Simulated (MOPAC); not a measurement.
# PM6-D3H4 run of C7H9N (1-cyanocyclohexene)

What is the adiabatic ionisation energy of C7H9N (1-cyanocyclohexene) at PM6-D3H4? 

The calculation is run with MOPAC 23.2.5.

5 further runs of the same task are left out: 5 set aside as unsound or not needed.

**Experimental background.**

CRC Handbook of Chemistry and Physics quotes, for the gas at 298.15 K: heat of formation 24.3 kcal/mol.

The runs below are set against these values where they give the same quantity.

## 1. The molecule

C7H9N: 17 atoms, total charge 0, spin state singlet. SMILES: `N#CC1=CCCCC1`. All atoms were displaced at random from a relaxed shape. The run starts from this shape.

Some bond lengths: N1–C2 1.147 Å, C2–C3 1.432 Å, C3–C4 1.327 Å, C4–C5 1.506 Å, C5–C6 1.537 Å, C6–C7 1.501 Å, C3–C8 1.509 Å, C7–C8 1.537 Å, C4–H9 1.061 Å, C5–H10 1.096 Å, C5–H11 1.086 Å, C6–H12 1.110 Å, C6–H13 1.077 Å, C7–H14 1.103 Å, C7–H15 1.103 Å, C8–H16 1.105 Å. Some angles: N1–C2–C3 178.9°, C2–C3–C4 119.3°, C2–C3–C8 115.7°, C4–C3–C8 125.0°, C3–C4–C5 121.6°, C4–C5–C6 111.9°, C5–C6–C7 110.8°, C6–C7–C8 109.6°, C3–C8–C7 110.6°, C3–C4–H9 121.9°.

## 2. A structure relaxation at PM6-D3H4

mol.mop reads:

```
PM6-D3H4 GNORM=0.05 EF DISP CYCLES=300 BONDS GRADIENTS AUX(PRECISION=6) THREADS=1
1-cyanocyclohexene, PM6-D3H4
N#CC1=CCCCC1
N      2.381750    -2.319127     1.929181
C      1.707138    -1.617134     1.323192
C      0.856968    -0.728174     0.589728
C      1.399717     0.142632    -0.251835
C      0.555639     1.104450    -1.046448
C     -0.874836     1.201290    -0.493798
C     -1.438966    -0.165134    -0.234680
C     -0.620585    -0.860171     0.864444
H      2.445549     0.172442    -0.430027
H      0.499017     0.749885    -2.081680
H      1.044495     2.074346    -1.066157
H     -1.519827     1.748069    -1.212797
H     -0.850041     1.752889     0.430979
H     -2.497017    -0.105680     0.069627
H     -1.378270    -0.780680    -1.148112
H     -0.887877    -1.929487     0.942882
H     -0.846536    -0.419768     1.853769
```

Run with:

```bash
$ mopac mol.mop
```

mol.out:

```text
MOPAC v23.2.5
PM6-D3H4 CALCULATION RESULTS
[...]
 *  GNORM      - EXIT WHEN GRADIENT NORM DROPS BELOW 0.050
[...]
           Empirical Formula: C7 H9 N  =    17 atoms
      MOLECULAR POINT GROUP   :   C1
[...]
 CYCLE:     1 TIME:   0.012 TIME LEFT:  2.00D  GRAD.:    83.673 HEAT:  33.93492
[...]
 CYCLE:    55 TIME:   0.004 TIME LEFT:  2.00D  GRAD.:     0.047 HEAT:  30.66370
[...]
     SCF FIELD WAS ACHIEVED
[...]
                              SUM =         30.66370 KCAL/MOL = FINAL HEAT OF FORMATION
          TOTAL ENERGY            =      -1158.57946 EV
          ELECTRONIC ENERGY       =      -5455.06496 EV
          CORE-CORE REPULSION     =       4296.48550 EV
          COSMO AREA              =        153.53 SQUARE ANGSTROMS
          COSMO VOLUME            =        148.39 CUBIC ANGSTROMS
          GRADIENT NORM           =          0.04716          =       0.01144 PER ATOM
          IONIZATION POTENTIAL    =         10.039771 EV
          HOMO LUMO ENERGIES (EV) =        -10.040  0.065
          NO. OF FILLED LEVELS    =         21
          MOLECULAR WEIGHT        =        107.1548         POINT GROUP:  C1
[...]
                             CARTESIAN COORDINATES
   1    N        2.384531010    -2.359038879     1.933099267
   2    C        1.711531275    -1.632765136     1.335229672
   3    C        0.867680194    -0.735774001     0.597609337
   4    C        1.395560280     0.162768232    -0.251452540
   5    C        0.560149151     1.113729425    -1.052340270
   6    C       -0.885345497     1.216671337    -0.534258069
   7    C       -1.452400164    -0.173635994    -0.208291618
   8    C       -0.608001798    -0.874025969     0.869413247
   9    H        2.473381612     0.231273394    -0.411623960
  10    H        0.551041042     0.749619596    -2.112699964
  11    H        1.030549010     2.128012559    -1.030876736
  12    H       -1.521146647     1.708332871    -1.306324593
  13    H       -0.896981573     1.841833282     0.390693488
[...]
              NET ATOMIC CHARGES AND DIPOLE CONTRIBUTIONS
  ATOM NO.   TYPE          CHARGE      No. of ELECS.   s-Pop       p-Pop
    1          N          -0.211450        5.2114     1.81016     3.40129
    2          C           0.060458        3.9395     1.13438     2.80516
    3          C          -0.017924        4.0179     1.07539     2.94254
    4          C          -0.107392        4.1074     1.11839     2.98900
    5          C          -0.266671        4.2667     1.08738     3.17929
    6          C          -0.249594        4.2496     1.09077     3.15882
    7          C          -0.248003        4.2480     1.09056     3.15744
    8          C          -0.255730        4.2557     1.08801     3.16772
    9          H           0.148973        0.8510     0.85103
   10          H           0.152903        0.8471     0.84710
   11          H           0.146999        0.8530     0.85300
   12          H           0.132171        0.8678     0.86783
[...]
 DIPOLE           X         Y         Z       TOTAL
 POINT-CHG.    -2.374     2.530    -2.103     4.057
 HYBRID        -0.109     0.218    -0.190     0.309
 SUM           -2.483     2.748    -2.293     4.356
[...]
 * JOB ENDED NORMALLY *
[...]
```

Wall time 0.36 s (1 thread of Intel Xeon Platinum 8259CL at 2.50GHz (Skylake/Cascade Lake), shared host).

The path in brief:

| step | energy from the first frame kept (eV) | largest force (eV/Å) |
| --- | --- | --- |
| 0 | 0.0000 | 1.3443 |
| 3 | -0.1161 | 0.9894 |
| 6 | -0.1313 | 0.1989 |
| 9 | -0.1330 | 0.2090 |
| 12 | -0.1358 | 0.1419 |
| 15 | -0.1373 | 0.1027 |
| 18 | -0.1404 | 0.0759 |
| 21 | -0.1413 | 0.0384 |
| 24 | -0.1417 | 0.0160 |
| 27 | -0.1418 | 0.0078 |
| 30 | -0.1418 | 0.0044 |
| 33 | -0.1418 | 0.0026 |
| 36 | -0.1418 | 0.0027 |
| 39 | -0.1418 | 0.0016 |
| 42 | -0.1418 | 0.0015 |
| 45 | -0.1418 | 0.0014 |
| 48 | -0.1418 | 0.0013 |
| 51 | -0.1419 | 0.0018 |
| 54 | -0.1419 | 0.0010 |

After the run. Some bond lengths: N1–C2 1.157 Å, C2–C3 1.436 Å, C3–C4 1.344 Å, C4–C5 1.498 Å, C5–C6 1.539 Å, C6–C7 1.536 Å, C3–C8 1.507 Å, C7–C8 1.538 Å, C4–H9 1.092 Å, C5–H10 1.121 Å, C5–H11 1.118 Å, C6–H12 1.114 Å, C6–H13 1.116 Å, C7–H14 1.115 Å, C7–H15 1.116 Å, C8–H16 1.118 Å. Some angles: N1–C2–C3 179.6°, C2–C3–C4 120.8°, C2–C3–C8 115.2°, C4–C3–C8 124.0°, C3–C4–C5 122.9°, C4–C5–C6 112.7°, C5–C6–C7 110.9°, C6–C7–C8 111.0°, C3–C8–C7 111.7°, C3–C4–H9 121.5°.

## 3. The doublet cation: a structure relaxation at PM6-D3H4

input.mop reads:

```
PM6-D3H4 DISP CHARGE=1 CYCLES=300 GNORM=0.05 AUX(PRECISION=9) THREADS=1
C7H9N optimise

N      2.384531 +1    -2.359039 +1     1.933099 +1
C      1.711531 +1    -1.632765 +1     1.335230 +1
C      0.867680 +1    -0.735774 +1     0.597609 +1
C      1.395560 +1     0.162768 +1    -0.251453 +1
C      0.560149 +1     1.113729 +1    -1.052340 +1
C     -0.885345 +1     1.216671 +1    -0.534258 +1
C     -1.452400 +1    -0.173636 +1    -0.208292 +1
C     -0.608002 +1    -0.874026 +1     0.869413 +1
H      2.473382 +1     0.231273 +1    -0.411624 +1
H      0.551041 +1     0.749620 +1    -2.112700 +1
H      1.030549 +1     2.128013 +1    -1.030877 +1
H     -1.521147 +1     1.708333 +1    -1.306325 +1
H     -0.896982 +1     1.841833 +1     0.390693 +1
H     -2.502016 +1    -0.074359 +1     0.154015 +1
H     -1.450648 +1    -0.796302 +1    -1.134995 +1
H     -0.880740 +1    -1.957463 +1     0.907383 +1
H     -0.818462 +1    -0.417415 +1     1.869988 +1
```

Run with:

```bash
$ mopac input.mop
```

input.out:

```text
MOPAC v23.2.5
PM6-D3H4 CALCULATION RESULTS
[...]
 *  GNORM      - EXIT WHEN GRADIENT NORM DROPS BELOW 0.050
[...]
           Empirical Formula: C7 H9 N  =    17 atoms
      MOLECULAR POINT GROUP   :   C1
[...]
 CYCLE:     1 TIME:   0.027 TIME LEFT:  2.00D  GRAD.:   179.636 HEAT:  248.6442
[...]
 CYCLE:    74 TIME:   0.008 TIME LEFT:  2.00D  GRAD.:     0.040 HEAT:  242.1665
[...]
     SCF FIELD WAS ACHIEVED
[...]
                              SUM =        242.16650 KCAL/MOL = FINAL HEAT OF FORMATION
          TOTAL ENERGY            =      -1149.41856 EV
          ELECTRONIC ENERGY       =      -5431.30060 EV
          CORE-CORE REPULSION     =       4281.88204 EV
          COSMO AREA              =        155.14 SQUARE ANGSTROMS
          COSMO VOLUME            =        149.73 CUBIC ANGSTROMS
          GRADIENT NORM           =          0.04018          =       0.00975 PER ATOM
          IONIZATION POTENTIAL    =         15.698138 EV
          ALPHA SOMO LUMO (EV)    =        -15.698 -6.713
          BETA  SOMO LUMO (EV)    =        -16.211 -8.243
          NO. OF ALPHA ELECTRONS  =         21
          NO. OF BETA  ELECTRONS  =         20
          MOLECULAR WEIGHT        =        107.1548         POINT GROUP:  C1
[...]
                             CARTESIAN COORDINATES
   1    N        2.424926901    -2.290641790     1.981703935
   2    C        1.716914005    -1.615136440     1.364149681
   3    C        0.831359204    -0.787867480     0.606830155
   4    C        1.394043665     0.140599489    -0.323923484
   5    C        0.573899568     1.119594785    -1.015334913
   6    C       -0.874122805     1.225008862    -0.514883337
   7    C       -1.461908979    -0.155916492    -0.207856088
   8    C       -0.612672776    -0.911811430     0.824229708
   9    H        2.478200053     0.104433640    -0.536622359
  10    H        0.573586502     0.843130299    -2.128429193
  11    H        1.066699929     2.144791518    -0.994583340
  12    H       -1.501738011     1.729266236    -1.297116826
  13    H       -0.904655107     1.865663593     0.403808685
[...]
              NET ATOMIC CHARGES AND DIPOLE CONTRIBUTIONS
  ATOM NO.   TYPE          CHARGE      No. of ELECS.   s-Pop       p-Pop
    1          N           0.080480        4.9195     1.80152     3.11800
    2          C          -0.126201        4.1262     1.12607     3.00013
    3          C           0.298597        3.7014     1.12824     2.57316
    4          C           0.124570        3.8754     1.17836     2.69707
    5          C          -0.359345        4.3593     1.10037     3.25898
    6          C          -0.247518        4.2475     1.09306     3.15445
    7          C          -0.244576        4.2446     1.09295     3.15163
    8          C          -0.358595        4.3586     1.10261     3.25599
    9          H           0.194132        0.8059     0.80587
   10          H           0.244210        0.7558     0.75579
   11          H           0.233689        0.7663     0.76631
   12          H           0.179302        0.8207     0.82070
[...]
 DIPOLE           X         Y         Z       TOTAL
 POINT-CHG.    -0.646     2.247    -2.246     3.242
 HYBRID         0.091     0.134    -0.173     0.237
 SUM           -0.555     2.381    -2.419     3.439
[...]
                    (S**2)  =    0.758112
[...]
 * JOB ENDED NORMALLY *
[...]
```

Wall time 0.71 s (1 thread of Intel Xeon Platinum 8259CL at 2.50GHz (Skylake/Cascade Lake), shared host).

Steps, from the record of the run:

| step | energy from the first frame kept (eV) | largest force (eV/Å) |
| --- | --- | --- |
| 0 | 0.0000 | 5.3746 |
| 3 | -0.2550 | 0.7132 |
| 6 | -0.2697 | 0.3104 |
| 9 | -0.2731 | 0.1499 |
| 12 | -0.2752 | 0.0679 |
| 15 | -0.2770 | 0.0866 |
| 18 | -0.2787 | 0.0658 |
| 21 | -0.2793 | 0.0196 |
| 24 | -0.2796 | 0.0188 |
| 27 | -0.2799 | 0.0156 |
| 30 | -0.2801 | 0.0135 |
| 33 | -0.2804 | 0.0207 |
| 36 | -0.2805 | 0.0119 |
| 39 | -0.2805 | 0.0340 |
| 42 | -0.2807 | 0.0108 |
| 45 | -0.2808 | 0.0088 |
| 48 | -0.2808 | 0.0057 |
| 51 | -0.2808 | 0.0046 |
| 54 | -0.2809 | 0.0043 |
| 57 | -0.2809 | 0.0058 |
| 60 | -0.2809 | 0.0026 |
| 63 | -0.2809 | 0.0034 |
| 66 | -0.2809 | 0.0022 |
| 69 | -0.2809 | 0.0029 |
| 72 | -0.2809 | 0.0028 |
| 73 | -0.2809 | 0.0010 |

After the run. Some bond lengths: N1–C2 1.157 Å, C2–C3 1.429 Å, C3–C4 1.430 Å, C4–C5 1.452 Å, C5–C6 1.536 Å, C6–C7 1.532 Å, C3–C8 1.466 Å, C7–C8 1.536 Å, C4–H9 1.105 Å, C5–H10 1.147 Å, C5–H11 1.138 Å, C6–H12 1.123 Å, C6–H13 1.120 Å, C7–H14 1.123 Å, C7–H15 1.120 Å, C8–H16 1.135 Å. Some angles: N1–C2–C3 179.4°, C2–C3–C4 118.5°, C2–C3–C8 118.9°, C4–C3–C8 122.6°, C3–C4–C5 121.7°, C4–C5–C6 115.1°, C5–C6–C7 111.4°, C6–C7–C8 111.5°, C3–C8–C7 113.8°, C3–C4–H9 119.3°.

## 4. What came out

At PM6-D3H4:

| quantity | value |
| --- | --- |
| run 1, PM6-D3H4: total energy at the end | -42.57701 Eh |
| run 1, PM6-D3H4: dipole moment | 4.36 D |
| run 1, PM6-D3H4: HOMO energy | -10.04 eV |
| run 1, PM6-D3H4: LUMO energy | 0.07 eV |
| run 1, PM6-D3H4: HOMO–LUMO gap | 10.10 eV |
| run 1, PM6-D3H4: dispersion energy | -9.12 kJ/mol |
| run 1, PM6-D3H4: heat of formation | 30.7 kcal/mol |
| doublet cation: total energy at the end | -42.24035 Eh |
| doublet cation: HOMO energy (over α and β) | -15.70 eV |
| doublet cation: LUMO energy (over α and β) | -8.24 eV |
| doublet cation: dispersion energy | -9.30 kJ/mol |
| doublet cation: heat of formation | 242.2 kcal/mol |
| doublet cation: ⟨S²⟩ | 0.758 |
| adiabatic ionisation energy (to the doublet cation, no zero-point term) | 9.172 eV |

The adiabatic ionisation energy (to the doublet cation, no zero-point term) is 9.17 eV (885 kJ/mol). The optimisation (run 1, PM6-D3H4) took 54 steps and changed the energy by -0.142 eV. The measured heat of formation at 298 K is 24.3 kcal/mol (CRC Handbook of Chemistry and Physics); the method is off by +6.4 kcal/mol. The optimisation (doublet cation) took 73 steps and changed the energy by -0.281 eV.
